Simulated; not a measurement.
# Hf3NbO2: one candidate of a structure search, part 2 of 4

Where does this trial cell of Hf3NbO2 go when cell and atoms are let free?

DFT PBE, scalar-relativistic, plane waves, PAW.

**3. Rough relaxation on the coarse mesh**

Input file input.yaml:

```yaml
crystal:
  lattice:
    - [3.28595149, 0.0, 0.0]
    - [0.0, 3.28595149, 0.0]
    - [0.0, 0.0, 10.40501041]
  atoms:
    - { symbol: Hf, position: [0.5, 0.5, 0.17872] }
    - { symbol: Hf, position: [0.5, 0.5, 0.5] }
    - { symbol: Hf, position: [0.5, 0.5, 0.82128] }
    - { symbol: Nb, position: [0.0, 0.0, 0.0] }
    - { symbol: O, position: [0.0, 0.0, 0.333442] }
    - { symbol: O, position: [0.0, 0.0, 0.666558] }
basis:
  ecutwfc: 420
kpoints:
  mp_grid: { grid: [6, 6, 2] }
hamiltonian:
  xc: pbe
scf:
  occupations: { method: gaussian, width: 0.1 }
  lower_state_search: "off"
output:
  forces: true
  stress: true
  eigenvalues: true
relax:
  adjacent_minimum: "off"
  f_tol: 0.04
  max_steps: 70
  cell: { stress_tol: 0.4 }
```

On the command line:

```sh
$ dft run input.yaml --threads 1 --pin off --max-ram 2560MiB --backend cpu --events-out ev --progress --plain --runs-dir out
```

Output:

```text
Warning: RAYON_NUM_THREADS=1 ignored (pool sized by the plan → 1); use --threads N
Engine: dft, aarch64-unknown-linux-gnu
Pseudopotentials: kind: paw
Pseudopotential: Hf, paw, valence charge 26, recommended cutoff 420 eV (normal), Hf.paw
Pseudopotential: Nb, paw, valence charge 13, recommended cutoff 420 eV (normal), Nb.paw
Pseudopotential: O, paw, valence charge 6, recommended cutoff 420 eV (normal), O.paw
Functional definition: PBE
  parameter kappa = 0.804
  parameter beta = 0.06672455060314922
  exchange = pbe_x(kappa = kappa, mu = beta*pi^2/3)
  correlation = pbe_c(beta = beta)
Crystal: 6 atoms, lattice volume = 112.348 Å³
Basis set: ecut = 420 eV, 2243 PW (Γ), exchange–correlation on 48×48×144 points (8 copies of the dense FFT grid, shifted against one another)
Bands: 62, of which v1, the nominal top of the filled ones, is band 52 counted from 1 (51 counted from 0)
Symmetry: 16 space group operations
Space group: P4/mmm (ITA 123), of the structure as read, at distance tolerance 4.8e-5 Å
k-points: 20 of 72
Non-local potential: Hf, projectors of the file, l = 0: 3, l = 1: 2, l = 2: 2, l = 3: 3
Non-local potential: Nb, projectors of the file, l = 0: 3, l = 1: 2, l = 2: 2, l = 3: 1
Non-local potential: O, projectors of the file, l = 0: 2, l = 1: 2, l = 2: 1
PAW form: soft (Blöchl's): semilocal exchange-correlation on the pseudo side does not see the compensation charge
PAW one-centre angular grid: Hf, 590 points (default); XC on 64 Gauss nodes
PAW one-centre angular grid: Nb, 590 points (default); XC on 64 Gauss nodes
PAW one-centre angular grid: O, 110 points (default); XC on 64 Gauss nodes
Initial density: superposition of atomic densities (neutral atoms: chi_scale 0, normalization atom), corrected by the library's trained network
Initial wavefunctions: pseudopotential atomic-orbital guess
Functional: x = pbe(κ = 0.804, μ = 0.2195149727645171), c = pbe(β = 0.06672455060314922)
SCF iter   1: F=—  HF=-52848.584501 eV  |F-HF|=—  |Δ(HF+E_count)|=         —  Δρ=8.02e-3  dr2=2.73e-1  ethr=1.77e-3  ⟨swp⟩=4.7  Hψ=3685  notcnv=0
preconditioner: auto → Kerker (q_TF=auto, 2.689 Å⁻¹)  [metal: Δε(μ)=0.054 eV  Ē_g=16.782 eV  σ=0.100 eV  W_gap=0.28  n_scr=36 (ndim 8)  ℏωp=34.1 eV  f_vac=0.000  D(μ)=3.98/eV (n_scr^D=28)]
SCF iter   2: F=—  HF=-52848.579743 eV  |F-HF|=—  |Δ(HF+E_count)|=   4.76e-3  Δρ=4.72e-3  dr2=8.21e-2  ethr=2.65e-4  ⟨swp⟩=1.0  Hψ=1440  notcnv=0  defer=1
SCF iter   3: F=—  HF=-52848.578727 eV  |F-HF|=—  |Δ(HF+E_count)|=   1.02e-3  Δρ=1.05e-3  dr2=1.90e-3  ethr=7.97e-5  ⟨swp⟩=1.9  Hψ=1222  notcnv=0  defer=1
SCF iter   4: F=—  HF=-52848.578715 eV  |F-HF|=—  |Δ(HF+E_count)|=   1.23e-5  Δρ=6.57e-4  dr2=6.68e-4  ethr=1.85e-6  ⟨swp⟩=2.1  Hψ=2143  notcnv=0  defer=1
SCF iter   5: F=—  HF=-52848.578387 eV  |F-HF|=—  |Δ(HF+E_count)|=   3.28e-4  Δρ=2.41e-4  dr2=8.90e-5  ethr=6.48e-7  ⟨swp⟩=2.0  Hψ=2194  notcnv=0  defer=1
SCF iter   6: F=—  HF=-52848.578336 eV  |F-HF|=—  |Δ(HF+E_count)|=   5.05e-5  Δρ=9.74e-5  dr2=1.52e-5  ethr=8.64e-8  ⟨swp⟩=2.0  Hψ=2192  notcnv=0  defer=1
SCF iter   7: F=—  HF=-52848.578335 eV  |F-HF|=—  |Δ(HF+E_count)|=   1.22e-6  Δρ=3.67e-5  dr2=1.84e-6  ethr=1.47e-8  ⟨swp⟩=2.0  Hψ=2038  notcnv=0  defer=1
SCF iter   8: F=—  HF=-52848.578334 eV  |F-HF|=—  |Δ(HF+E_count)|=   1.12e-6  Δρ=2.11e-5  dr2=8.74e-7  ethr=1.79e-9  ⟨swp⟩=2.0  Hψ=2196  notcnv=0  defer=1
SCF iter   9: F=—  HF=-52848.578334 eV  |F-HF|=—  |Δ(HF+E_count)|=   1.10e-7  Δρ=7.78e-6  dr2=1.49e-7  ethr=8.49e-10  ⟨swp⟩=2.2  Hψ=1744  notcnv=0  defer=1
SCF iter  10: F=-52848.578334 eV  HF=-52848.578334 eV  |F-HF|=7.51e-9  |Δ(HF+E_count)|=   3.07e-9  Δρ=1.88e-6  dr2=7.56e-9  ethr=9.71e-11  ⟨swp⟩=8.5  Hψ=4731  notcnv=0
SCF 1 converged in 10 iterations: F = -52848.578334 eV  dr2 = 7.56e-9
relax step   1: F+E_penalty+E_count = -52848.57833401 eV  Δ(F+E_penalty+E_count) = +0.000e0 eV  max|allowed force component| = 7.579e-1 eV/Å  Δτ_max = 0.0000 Å  P = -17.815 GPa  Ω = 112.348 Å³  (10 SCF iters, dr2 threshold 1.00e-7 eV, accepted)
Crystal: 6 atoms, lattice volume = 97.843 Å³
Basis set: ecut = 420 eV, 1937 PW (Γ), exchange–correlation on 48×48×144 points (8 copies of the dense FFT grid, shifted against one another)
Initial density: handed on by an earlier stage of this run
Initial wavefunctions: those handed on with the density
SCF iter   1: F=—  HF=-52851.798787 eV  |F-HF|=—  |Δ(HF+E_count)|=         —  Δρ=5.92e-2  dr2=4.46e1  ethr=3.10e-3  ⟨swp⟩=8.6  Hψ=4486  notcnv=0  defer=2
preconditioner: auto → Kerker (q_TF=auto, 2.752 Å⁻¹)  [metal: Δε(μ)=0.022 eV  Ē_g=17.057 eV  σ=0.100 eV  W_gap=0.12  n_scr=28 (ndim 8)  ℏωp=36.6 eV  f_vac=0.000  D(μ)=4.62/eV (n_scr^D=48)]
SCF iter   2: F=—  HF=-52850.622697 eV  |F-HF|=—  |Δ(HF+E_count)|=    1.18e0  Δρ=2.86e-2  dr2=1.33e1  ethr=3.10e-3  ⟨swp⟩=2.0  Hψ=1541  notcnv=0  defer=56
SCF iter   3: F=—  HF=-52850.162613 eV  |F-HF|=—  |Δ(HF+E_count)|=   4.60e-1  Δρ=1.06e-2  dr2=1.76e-1  ethr=3.10e-3  ⟨swp⟩=2.6  Hψ=1782  notcnv=0  defer=59
SCF iter   4: F=—  HF=-52850.125681 eV  |F-HF|=—  |Δ(HF+E_count)|=   3.69e-2  Δρ=7.88e-3  dr2=8.85e-2  ethr=1.71e-4  ⟨swp⟩=2.0  Hψ=2535  notcnv=0  defer=70
SCF iter   5: F=—  HF=-52850.095862 eV  |F-HF|=—  |Δ(HF+E_count)|=   2.98e-2  Δρ=3.51e-3  dr2=2.34e-2  ethr=8.59e-5  ⟨swp⟩=2.0  Hψ=1826  notcnv=0  defer=70
SCF iter   6: F=—  HF=-52850.091440 eV  |F-HF|=—  |Δ(HF+E_count)|=   4.42e-3  Δρ=1.37e-3  dr2=5.37e-3  ethr=2.27e-5  ⟨swp⟩=2.0  Hψ=2156  notcnv=0  defer=70
SCF iter   7: F=—  HF=-52850.091146 eV  |F-HF|=—  |Δ(HF+E_count)|=   2.94e-4  Δρ=5.71e-4  dr2=5.23e-4  ethr=5.22e-6  ⟨swp⟩=2.0  Hψ=1678  notcnv=0  defer=70
SCF iter   8: F=—  HF=-52850.090725 eV  |F-HF|=—  |Δ(HF+E_count)|=   4.22e-4  Δρ=2.35e-4  dr2=4.96e-5  ethr=5.08e-7  ⟨swp⟩=2.3  Hψ=2259  notcnv=0  defer=73
SCF iter   9: F=—  HF=-52850.090721 eV  |F-HF|=—  |Δ(HF+E_count)|=   4.31e-6  Δρ=7.92e-5  dr2=5.78e-6  ethr=4.81e-8  ⟨swp⟩=2.0  Hψ=2179  notcnv=0  defer=73
SCF iter  10: F=—  HF=-52850.090723 eV  |F-HF|=—  |Δ(HF+E_count)|=   2.05e-6  Δρ=2.64e-5  dr2=8.00e-7  ethr=5.61e-9  ⟨swp⟩=2.0  Hψ=2186  notcnv=0  defer=73
SCF iter  11: F=-52850.090723 eV  HF=-52850.090723 eV  |F-HF|=1.23e-7  |Δ(HF+E_count)|=   2.63e-8  Δρ=6.00e-6  dr2=5.93e-8  ethr=5.83e-10  ⟨swp⟩=10.8  Hψ=5571  notcnv=0
SCF 2 converged in 11 iterations: F = -52850.090723 eV  dr2 = 5.93e-8
relax step   2: F+E_penalty+E_count = -52850.09072253 eV  Δ(F+E_penalty+E_count) = -1.512e0 eV  max|allowed force component| = 1.162e0 eV/Å  Δτ_max = 0.0792 Å  P = -7.202 GPa  Ω = 97.843 Å³  energy of the carried Pulay correction = +2.494e-2 eV  (11 SCF iters, dr2 threshold 6.00e-7 eV, accepted)
Crystal: 6 atoms, lattice volume = 90.204 Å³
Basis set: ecut = 420 eV, 1729 PW (Γ), exchange–correlation on 48×48×144 points (8 copies of the dense FFT grid, shifted against one another)
SCF iter   1: F=—  HF=-52852.695835 eV  |F-HF|=—  |Δ(HF+E_count)|=         —  Δρ=5.49e-2  dr2=2.43e1  ethr=3.10e-3  ⟨swp⟩=7.8  Hψ=4420  notcnv=0  defer=2
preconditioner: auto → Kerker (q_TF=auto, 2.789 Å⁻¹)  [metal: Δε(μ)=0.023 eV  Ē_g=17.233 eV  σ=0.100 eV  W_gap=0.13  n_scr=28 (ndim 8)  ℏωp=38.1 eV  f_vac=0.000  D(μ)=4.24/eV (n_scr^D=36)]
SCF iter   2: F=—  HF=-52851.670875 eV  |F-HF|=—  |Δ(HF+E_count)|=    1.02e0  Δρ=3.09e-2  dr2=8.99e0  ethr=3.10e-3  ⟨swp⟩=2.1  Hψ=1507  notcnv=0  defer=33
SCF iter   3: F=—  HF=-52851.174889 eV  |F-HF|=—  |Δ(HF+E_count)|=   4.96e-1  Δρ=1.22e-2  dr2=1.38e-1  ethr=3.10e-3  ⟨swp⟩=2.6  Hψ=1884  notcnv=0  defer=38
SCF iter   4: F=—  HF=-52851.102110 eV  |F-HF|=—  |Δ(HF+E_count)|=   7.28e-2  Δρ=8.96e-3  dr2=9.14e-2  ethr=1.34e-4  ⟨swp⟩=2.1  Hψ=2536  notcnv=0  defer=58
SCF iter   5: F=—  HF=-52851.093362 eV  |F-HF|=—  |Δ(HF+E_count)|=   8.75e-3  Δρ=4.69e-3  dr2=1.70e-1  ethr=8.87e-5  ⟨swp⟩=2.0  Hψ=1798  notcnv=0  defer=58
SCF iter   6: F=—  HF=-52851.087292 eV  |F-HF|=—  |Δ(HF+E_count)|=   6.07e-3  Δρ=2.38e-3  dr2=4.96e-2  ethr=8.87e-5  ⟨swp⟩=1.1  Hψ=1280  notcnv=0  defer=59
SCF iter   7: F=—  HF=-52851.085727 eV  |F-HF|=—  |Δ(HF+E_count)|=   1.56e-3  Δρ=6.23e-4  dr2=2.11e-3  ethr=4.81e-5  ⟨swp⟩=1.1  Hψ=1169  notcnv=0  defer=59
SCF iter   8: F=—  HF=-52851.085271 eV  |F-HF|=—  |Δ(HF+E_count)|=   4.56e-4  Δρ=3.60e-4  dr2=4.92e-4  ethr=2.05e-6  ⟨swp⟩=2.0  Hψ=2137  notcnv=0  defer=59
SCF iter   9: F=—  HF=-52851.085234 eV  |F-HF|=—  |Δ(HF+E_count)|=   3.74e-5  Δρ=6.87e-5  dr2=1.03e-5  ethr=4.78e-7  ⟨swp⟩=1.1  Hψ=1200  notcnv=0  defer=61
SCF iter  10: F=—  HF=-52851.085234 eV  |F-HF|=—  |Δ(HF+E_count)|=   7.15e-7  Δρ=2.97e-5  dr2=1.59e-6  ethr=1.00e-8  ⟨swp⟩=2.0  Hψ=1984  notcnv=0  defer=61
SCF iter  11: F=-52851.085234 eV  HF=-52851.085234 eV  |F-HF|=8.09e-8  |Δ(HF+E_count)|=   2.89e-7  Δρ=7.23e-6  dr2=7.74e-8  ethr=5.83e-10  ⟨swp⟩=11.2  Hψ=6029  notcnv=0
SCF 3 converged in 11 iterations: F = -52851.085234 eV  dr2 = 7.74e-8
relax step   3: F+E_penalty+E_count = -52851.08523400 eV  Δ(F+E_penalty+E_count) = -9.945e-1 eV  max|allowed force component| = 1.181e0 eV/Å  Δτ_max = 0.1952 Å  P = +0.800 GPa  Ω = 90.204 Å³  energy of the carried Pulay correction = +3.951e-2 eV  (11 SCF iters, dr2 threshold 6.00e-7 eV, accepted)
[... 15 lines left out ...]
relax step   4: F+E_penalty+E_count = -52851.81997797 eV  Δ(F+E_penalty+E_count) = -7.347e-1 eV  max|allowed force component| = 3.328e-1 eV/Å  Δτ_max = 0.1952 Å  P = +2.752 GPa  Ω = 87.865 Å³  energy of the carried Pulay correction = +4.420e-2 eV  (11 SCF iters, dr2 threshold 6.00e-7 eV, accepted)
[... 14 lines left out ...]
relax step   5: F+E_penalty+E_count = -52852.16331236 eV  Δ(F+E_penalty+E_count) = -3.433e-1 eV  max|allowed force component| = 3.390e-1 eV/Å  Δτ_max = 0.0732 Å  P = +2.359 GPa  Ω = 87.401 Å³  energy of the carried Pulay correction = +4.514e-2 eV  (9 SCF iters, dr2 threshold 6.00e-7 eV, accepted)
[... 14 lines left out ...]
relax step   6: F+E_penalty+E_count = -52852.19161010 eV  Δ(F+E_penalty+E_count) = -2.830e-2 eV  max|allowed force component| = 5.674e-2 eV/Å  Δτ_max = 0.0175 Å  P = -0.973 GPa  Ω = 89.119 Å³  energy of the carried Pulay correction = +4.167e-2 eV  (9 SCF iters, dr2 threshold 6.00e-7 eV, accepted)
[... 13 lines left out ...]
relax step   7: F+E_penalty+E_count = -52852.19499292 eV  Δ(F+E_penalty+E_count) = -3.383e-3 eV  max|allowed force component| = 1.473e-2 eV/Å  Δτ_max = 0.0013 Å  P = +0.054 GPa  Ω = 88.565 Å³  energy of the carried Pulay correction = +4.278e-2 eV  (9 SCF iters, dr2 threshold 6.00e-7 eV, accepted)
Basis set: ecut = 420 eV, 1745 PW (Γ), exchange–correlation on 40×40×150 points (8 copies of the dense FFT grid, shifted against one another)
Initial wavefunctions: pseudopotential atomic-orbital guess (no wavefunctions were taken with the density)
iter 1 solved again at ethr=3.44e-8 eV; its pass at ethr=3.10e-3 eV (dr2=3.54e-5 eV) is discarded
SCF iter   1: F=—  HF=-52852.185973 eV  |F-HF|=—  |Δ(HF+E_count)|=         —  Δρ=4.95e-4  dr2=2.66e-5  ethr=3.44e-8  ⟨swp⟩=3.5  Hψ=7396  notcnv=0
preconditioner: auto → Kerker (q_TF=auto, 2.798 Å⁻¹)  [metal: Δε(μ)=0.019 eV  Ē_g=17.468 eV  σ=0.100 eV  W_gap=0.11  n_scr=28 (ndim 8)  ℏωp=38.5 eV  f_vac=0.000  D(μ)=5.27/eV (n_scr^D=58)]
SCF iter   2: F=—  HF=-52852.185992 eV  |F-HF|=—  |Δ(HF+E_count)|=   1.92e-5  Δρ=2.71e-4  dr2=1.25e-5  ethr=2.58e-8  ⟨swp⟩=2.1  Hψ=2269  notcnv=0
SCF iter   3: F=—  HF=-52852.186023 eV  |F-HF|=—  |Δ(HF+E_count)|=   3.05e-5  Δρ=1.39e-4  dr2=2.92e-6  ethr=1.21e-8  ⟨swp⟩=2.0  Hψ=1915  notcnv=0
SCF iter   4: F=—  HF=-52852.186026 eV  |F-HF|=—  |Δ(HF+E_count)|=   2.87e-6  Δρ=1.35e-5  dr2=2.52e-7  ethr=2.84e-9  ⟨swp⟩=2.0  Hψ=1951  notcnv=0
SCF iter   5: F=—  HF=-52852.186026 eV  |F-HF|=—  |Δ(HF+E_count)|=   3.79e-8  Δρ=4.01e-6  dr2=7.34e-8  ethr=2.45e-10  ⟨swp⟩=2.3  Hψ=2083  notcnv=0
SCF iter   6: F=—  HF=-52852.186026 eV  |F-HF|=—  |Δ(HF+E_count)|=   1.18e-8  Δρ=2.19e-6  dr2=1.41e-8  ethr=7.13e-11  ⟨swp⟩=2.0  Hψ=2112  notcnv=0
SCF iter   7: F=-52852.186026 eV  HF=-52852.186026 eV  |F-HF|=5.60e-10  |Δ(HF+E_count)|=   6.68e-9  Δρ=1.33e-6  dr2=1.41e-9  ethr=3.73e-12  ⟨swp⟩=5.5  Hψ=4956  notcnv=0
SCF 8 converged in 7 iterations: F = -52852.186026 eV  dr2 = 1.41e-9
relax step   8: F+E_penalty+E_count = -52852.18602564 eV  Δ(F+E_penalty+E_count) = +8.967e-3 eV  max|allowed force component| = 1.506e-2 eV/Å  Δτ_max = 0.0000 Å  P = -0.146 GPa  Ω = 88.565 Å³  stress off target by 2.16e-1 GPa  SCF on the basis re-selected at this cell (its energy is not comparable with the rows above)  (7 SCF iters)
basis re-selected at this cell: Δ(F+E_penalty+E_count) = +8.967e-3 eV, ΔP = -0.199 GPa vs the last step (what re-selecting the basis moved, of the pressure what is left beyond the Pulay correction that the steps carried, after the strain that the cell walked since its last selection, with what the two solves' SCF thresholds leave and, on support functions, any second-order correction that the steps lacked; it is no measure of the basis error at this ecutwfc). The dense FFT grid was sized anew with the basis: this SCF ran on 20×20×75 points, the steps before it on 24×24×72, so part of this shift can come from that change (see relax.cell in the input reference). This SCF's stress stands 2.16e-1 GPa from its target on what of the cell is left free (relax.cell.stress_tol is 4.00e-1 GPa) and its largest allowed force component is 1.51e-2 eV/Å (relax.f_tol is 4.00e-2 eV/Å): within both
SCF converged after 7 iterations
Free energy (F): -52852.186026 eV
Harris-Foulkes:  -52852.186026 eV  (|F-HF|=5.60e-10)
Internal energy: -52852.159669 eV  (E = F + TS)
E sigma→0 (E₀):  -52852.172847 eV
Entropy (-TS):   -0.026357 eV (-4.393 meV/atom)
Fermi energy:    20.798831 eV
--- Per-component energies (eV) ---
  E_band       = 241.082281
  E_kinetic    = 2025.350540
  E_local      = -17474.016124  (includes V_loc(G=0)·N_el)
  E_nonlocal   = -3517.669971
  E_hartree    = 8160.218703
  E_xc         = -1226.198894
  E_vxc        = -1204.166668  (∫ρ·V_xc dr)
  E_paw        = -24171.051104  (= ΣΔE_a)
  E_vpaw       = 4091.146369  (= ΣTr[D̂ρ^β])
  E_aug_tail   = 0.004766  (compensation charges beyond the density's cutoff)
  E_ewald      = -16648.797585
  E_smearing   = -0.026357  (= −TS)
  E_closure    = 0.000000  (closes the sum)
  Σ components = -52852.186026   (vs F -52852.186026, Δ=0.00e0)
--- Forces (eV/Å), atoms counted from 1 ---
  atom   1  Hf     0.00000000     0.00000000     0.01506045
  atom   2  Hf    -0.00000000    -0.00000000     0.00000000
  atom   3  Hf     0.00000000     0.00000000    -0.01506045
  atom   4  Nb     0.00000000     0.00000000     0.00000000
  atom   5  O      0.00000000     0.00000000    -0.00449489
  atom   6  O      0.00000000     0.00000000     0.00449489
  max |Σ_I F_I| component: 8.67e-19 eV/Å
--- Stress (GPa, compression-positive) ---
       -0.215665       0.000000       0.000000
        0.000000      -0.215665       0.000000
        0.000000       0.000000      -0.005465
  P = ⅓ Tr σ = -0.1456 GPa (-1.456 kbar)
--- Band table (eV; the first three rows and the last of 20) ---
  k-point 0: bands = ["-41.7728", "-41.1861", "-41.1860", "-33.7418", "-10.8350", "-10.2024", "-10.0251", "-9.9669", "-9.9669", "-9.5124", "-9.4388", "-9.4388", "-9.3533", "-9.3533", "-9.2625", "-9.2625", "0.0490", "1.1345", "8.3194", "8.3330", "8.3533", "8.3533", "8.3540", "8.4205", "8.4205", "8.8649", "8.8658", "8.8702", "8.8757", "8.9004", "8.9004", "8.9007", "8.9007", "8.9184", "8.9185", "8.9589", "8.9589", "8.9601", "8.9601", "12.3516", "14.5704", "15.3919", "15.9794", "15.9794", "16.4742", "16.4742", "17.1932", "18.1078", "18.2646", "18.4337", "19.1449", "19.8858", "20.2497", "21.0039", "22.1229", "22.6759", "22.6759", "23.3940", "25.0478", "25.0788", "25.1702", "25.1702"]
  k-point 1: bands = ["-41.7728", "-41.1863", "-41.1859", "-33.7418", "-10.8254", "-10.2738", "-9.9668", "-9.9668", "-9.9403", "-9.5356", "-9.4392", "-9.4392", "-9.3525", "-9.3525", "-9.2628", "-9.2628", "0.0499", "1.1335", "8.3194", "8.3328", "8.3533", "8.3533", "8.3540", "8.4205", "8.4205", "8.8650", "8.8657", "8.8721", "8.8737", "8.9004", "8.9004", "8.9007", "8.9007", "8.9184", "8.9185", "8.9594", "8.9594", "8.9596", "8.9596", "12.4385", "14.0687", "15.9802", "15.9802", "16.3045", "16.4734", "16.4734", "16.8728", "18.0136", "18.1885", "18.3013", "19.2453", "19.6860", "19.8350", "21.7634", "22.6721", "22.6721", "22.8491", "23.2045", "24.0639", "25.0789", "25.1990", "25.1990"]
  k-point 2: bands = ["-41.7534", "-41.1674", "-41.1673", "-33.7152", "-10.7759", "-10.3036", "-10.1460", "-10.0269", "-9.9375", "-9.6966", "-9.6789", "-9.5148", "-9.4593", "-9.4043", "-9.3283", "-9.2511", "0.3284", "1.1281", "8.3224", "8.3411", "8.3430", "8.3443", "8.3612", "8.3922", "8.4321", "8.8692", "8.8709", "8.8842", "8.8878", "8.8929", "8.8929", "8.9096", "8.9099", "8.9132", "8.9134", "8.9294", "8.9299", "8.9660", "8.9668", "12.8824", "14.6832", "14.7931", "15.7868", "16.1818", "16.1883", "16.3039", "17.7782", "18.2341", "18.8312", "19.3490", "19.8633", "20.3979", "20.5548", "21.0458", "22.0735", "22.6519", "22.8059", "23.5319", "23.5802", "23.9538", "25.4069", "25.4353"]
  k-point 19: bands = ["-41.6200", "-41.0375", "-41.0372", "-33.5307", "-10.9312", "-10.9312", "-10.4376", "-10.3874", "-10.3874", "-10.2881", "-10.2881", "-10.0524", "-10.0524", "-9.7507", "-9.6962", "-9.5742", "0.8902", "1.6192", "8.3191", "8.3191", "8.3704", "8.3837", "8.4102", "8.4102", "8.4121", "8.8678", "8.8678", "8.8684", "8.8684", "8.8730", "8.8763", "8.9308", "8.9318", "8.9372", "8.9372", "8.9374", "8.9374", "8.9560", "8.9560", "13.1340", "13.1340", "13.4873", "14.3280", "14.3280", "15.7582", "17.2231", "18.7133", "18.7133", "18.8516", "19.0077", "20.1553", "21.1956", "21.1956", "23.7545", "24.2213", "24.2213", "24.4559", "25.2341", "25.3926", "25.3926", "25.6914", "26.9481"]
--- Relaxed structure (7 steps of the walk, 7 accepted, 1 SCFs on fresh bases) ---
  F+E_penalty+E_count = -52852.18602564 eV   max|allowed force component| = 1.506e-2 eV/Å   (the final SCF, on the basis selected at the relaxed cell)
  cell:  # Å, volume = 88.5647 Å³
    - [2.8577405657356074, 2.1148508874430704e-33, 0.0]
    - [2.1148508874430704e-33, 2.8577405657356074, 0.0]
    - [0.0, 0.0, 10.844641953443833]
  atoms:
    - { symbol: Hf, position: [0.5000000000000001, 0.5000000000000001, 0.21661632137243222] }
    - { symbol: Hf, position: [0.5000000000000001, 0.5000000000000001, 0.5] }
    - { symbol: Hf, position: [0.5000000000000001, 0.5000000000000001, 0.7833836786275676] }
    - { symbol: Nb, position: [1.3935382413339264e-34, 1.5186972071492407e-35, -6.668800539823034e-19] }
    - { symbol: O, position: [1.2973795236953318e-35, 2.1139654591976866e-35, 0.383610535567257] }
    - { symbol: O, position: [1.2057997926109557e-35, -4.044771456226619e-36, 0.616389464432743] }
```

Run time: 72 s. Hardware: 1 thread of Arm Neoverse V2, shared host; peak memory 0.45 GiB.

Step by step:

```csv
step,E - E(step 1) (eV/cell),largest force component (eV/Å),pressure (GPa),volume (Å³)
1,0.0000,0.7579,-17.82,112.35
2,-1.5124,1.1621,-7.20,97.84
3,-2.5069,1.1807,0.80,90.20
4,-3.2416,0.3328,2.75,87.87
5,-3.5850,0.3390,2.36,87.40
6,-3.6133,0.0567,-0.97,89.12
7,-3.6167,0.0147,0.05,88.56
8,-3.6077,0.0151,-0.15,88.56
```

Step 1 is the start. Step 8 repeats the geometry before it on a plane-wave basis chosen anew for that cell, so its energy need not be comparable with the rows above.

|  | before | after | change |
| --- | --- | --- | --- |
| a (Å) | 3.286 | 2.858 | -13.0 % |
| b (Å) | 3.286 | 2.858 | -13.0 % |
| c (Å) | 10.405 | 10.845 | +4.2 % |
| volume (Å³/atom) | 18.72 | 14.76 | -21.2 % |
| shortest distance (Å) | 2.827 | 2.383 | -15.7 % |
| space group (0.01 Å) | P4/mmm | P4/mmm | same |

The run keeps the 16 symmetry operations of the start, so it could not have lowered the symmetry.

(Continued in part 3 of 4.)
